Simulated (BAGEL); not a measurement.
# HF/6-31G(d) (density fitting with qzvpp-jkfit, spherical functions) run of CH3Cl (chloromethane)

What is the electronic atomisation energy of CH3Cl (chloromethane) at HF/6-31G* (density fitting with qzvpp-jkfit, spherical functions)? 

The results are computed with BAGEL 1.2.2.

16 further runs of the same task are left out: 1 that didn't finish, 15 set aside as unsound or not needed.

**Measured values to compare with.**

NIST CCCBDB quotes, for the gas: dipole moment 1.87 D.

How close the calculation comes is told below.

### 1 The system as given

The species is CH3Cl (5 atoms), meant as a singlet with charge 0. SMILES: `CCl`. The coordinates come from a PBE0-D4/def2-TZVP relaxation.

Bond lengths: C1–Cl2 1.773 Å, C1–H3 1.087 Å, C1–H4 1.088 Å, C1–H5 1.088 Å. Angles: Cl2–C1–H3 108.7°, Cl2–C1–H4 108.7°, Cl2–C1–H5 108.6°, H3–C1–H4 110.3°, H3–C1–H5 110.3°, H4–C1–H5 110.3°.

### 2 The energy at HF/6-31G(d) (density fitting with qzvpp-jkfit, spherical functions)

input.json

```json
{ "bagel" : [

{
  "title" : "molecule",
  "basis" : "6-31gs.json",
  "df_basis" : "qzvpp-jkfit",
  "angstrom" : "true",
  "geometry" : [
    { "atom" : "C", "xyz" : [      -0.120900,       0.010000,       0.051300 ] },
    { "atom" : "Cl", "xyz" : [       1.469400,      -0.290800,      -0.672500 ] },
    { "atom" : "H", "xyz" : [      -0.284800,      -0.715400,       0.844700 ] },
    { "atom" : "H", "xyz" : [      -0.880000,      -0.097100,      -0.720100 ] },
    { "atom" : "H", "xyz" : [      -0.133800,       1.019700,       0.455100 ] }
  ]
},

{ "title" : "hf" },

{ "title" : "print", "file" : "orbitals.molden", "orbitals" : "true" }

]}
```

The basis set 6-31G* is read from a file made from the Basis Set Exchange's data (not shown).

The run is started by

```console
$ BAGEL_NUM_THREADS=1 BAGEL input.json > input.out
```

Standard output:

```text
* using 1 threads per process

  ===============================================================
  ===============================================================

  *** Geometry ***

  { "atom" : "C", "xyz" : [     -0.228468,      0.018897,      0.096943 ] },
  { "atom" : "Cl", "xyz" : [      2.776764,     -0.549532,     -1.270841 ] },
  { "atom" : "H", "xyz" : [     -0.538194,     -1.351910,      1.596252 ] },
  { "atom" : "H", "xyz" : [     -1.662959,     -0.183492,     -1.360792 ] },
  { "atom" : "H", "xyz" : [     -0.252845,      1.926954,      0.860014 ] },

  Number of auxiliary basis functions:      257

  Since a DF basis is specified, we compute 2- and 3-index integrals:
    o Being stored without compression. Storage requirement is 0.003 GB

  Number of basis functions:       38
  Number of electrons      :       26

    * METHOD: MOLECULE                             0.04

  *** RHF ***

  === Nuclear Repulsion ===
    51.5382871537

      * DIIS with orbital gradients will be used.

  === RHF iteration (6-31gs.json) ===
      0       -499.06196273          0.01351691           0.00
      1       -499.08908025          0.00314190           0.00
      2       -499.09076951          0.00077040           0.01
      3       -499.09091910          0.00017168           0.01
      4       -499.09092526          0.00005531           0.00
      5       -499.09092603          0.00001796           0.00
      6       -499.09092610          0.00000442           0.00
      7       -499.09092611          0.00000101           0.01
      8       -499.09092611          0.00000020           0.01
      9       -499.09092611          0.00000005           0.01
     10       -499.09092611          0.00000001           0.01
     11       -499.09092611          0.00000000           0.01
    * SCF iteration converged.

    * Permanent dipole moment:
           (    0.774225,    -0.146455,    -0.352374) a.u.

    * METHOD: HF                                   0.10

    * METHOD: PRINT                                0.00

  ===============================================================
```

Run time: 0.26 s. Hardware: 1 thread of Arm Neoverse V2, shared host.

### 3 The C atom

input.json

```json
{ "bagel": [

{
  "title": "molecule",
  "basis": "6-31gs.json",
  "df_basis": "qzvpp-jkfit",
  "angstrom": "true",
  "geometry": [
    { "atom": "C", "xyz": [    0.000000,    0.000000,    0.000000 ] }
  ]
},
{
  "title": "uhf",
  "nopen": 2
},
{
  "title": "print",
  "file": "orbitals.molden",
  "orbitals": "true"
}

]}
```

The basis set 6-31G* is read from a file made from the Basis Set Exchange's data (not shown).

The run is started by

```console
$ BAGEL_NUM_THREADS=1 BAGEL input.json > input.out
```

Standard output:

```text
* using 1 threads per process

  ===============================================================
  ===============================================================

  *** Geometry ***

  { "atom" : "C", "xyz" : [      0.000000,      0.000000,      0.000000 ] },

  Number of auxiliary basis functions:       75

  Since a DF basis is specified, we compute 2- and 3-index integrals:
    o Being stored without compression. Storage requirement is 0.000 GB

  Number of basis functions:       14
  Number of electrons      :        6

    * METHOD: MOLECULE                             0.01

  *** Open-shell HF ***

  === Nuclear Repulsion ===
     0.0000000000

      * DIIS with orbital gradients will be used.

  === UHF iteration (6-31gs.json) ===
      0        -37.66117580          0.01874557           0.00
      1        -37.67797810          0.00625814           0.00
      2        -37.68011489          0.00248107           0.00
      3        -37.68056677          0.00007728           0.00
      4        -37.68057114          0.00001903           0.00
      5        -37.68057148          0.00000256           0.00
      6        -37.68057148          0.00000067           0.00
      7        -37.68057148          0.00000000           0.00
    * SCF iteration converged.

    * S^2 (UHF) is 2.0047

    * Permanent dipole moment:
           (   -0.000000,    -0.000000,    -0.000000) a.u.

    * METHOD: UHF                                  0.01

    * METHOD: PRINT                                0.00

  ===============================================================
```

It took 0.14 s on 1 thread of Arm Neoverse V2, shared host.

### 4 The Cl atom at the same level

calc.json

```json
{ "bagel" : [

{
  "title" : "molecule",
  "basis" : "6-31gs.json",
  "df_basis" : "qzvpp-jkfit",
  "angstrom" : true,
  "geometry" : [
    { "atom" : "Cl", "xyz" : [       0.000000,       0.000000,       0.000000 ] }
  ]
},

{ "title" : "uhf", "nopen" : 1 },

{ "title" : "print", "file" : "orbitals.molden", "orbitals" : true }

]}
```

The basis set 6-31G* is read from a file made from the Basis Set Exchange's data (not shown).

Run the same way, it converges to -459.44651 Eh (log not shown).

### 5 The H atom at the same level

hf.json

```json
{ "bagel": [

{
  "title": "molecule",
  "basis": "6-31gs.json",
  "df_basis": "qzvpp-jkfit",
  "angstrom": true,
  "geometry": [
    { "atom": "H", "xyz": [       0.000000,       0.000000,       0.000000 ] }
  ]
},

{
  "title": "uhf",
  "charge": 0,
  "nopen": 1
},

{
  "title": "print",
  "file": "orbitals.molden",
  "orbitals": true
}

]}
```

The basis set 6-31G* is read from a file made from the Basis Set Exchange's data (not shown).

Run the same way, it converges to -0.49823 Eh (log not shown).

### 6 Results

At HF/6-31G* (density fitting with qzvpp-jkfit, spherical functions):

```
                     quantity          value
       molecule: total energy  -499.09093 Eh
      molecule: dipole moment         2.19 D
        molecule: HOMO energy      -11.82 eV
        molecule: LUMO energy        5.36 eV
      molecule: HOMO–LUMO gap       17.18 eV
         C atom: total energy   -37.68057 Eh
        C atom: dipole moment         0.00 D
                 C atom: ⟨S²⟩          2.005
        Cl atom: total energy  -459.44651 Eh
       Cl atom: dipole moment         0.00 D
                Cl atom: ⟨S²⟩          0.755
         H atom: total energy    -0.49823 Eh
        H atom: dipole moment         0.00 D
                 H atom: ⟨S²⟩          0.750
electronic atomisation energy      12.766 eV
```

What this shows: Taking the molecule apart into free atoms costs 12.77 eV (1232 kJ/mol), before zero-point energy and without spin-orbit coupling. Hartree–Fock lacks the correlation of the bonding pairs, which as a rule makes this value much too low; in minimal bases other errors can mask that. At HF/6-31G*: The measured dipole moment is 1.87 D (NIST CCCBDB); the computed value is 0.32 D (17 %) too high.
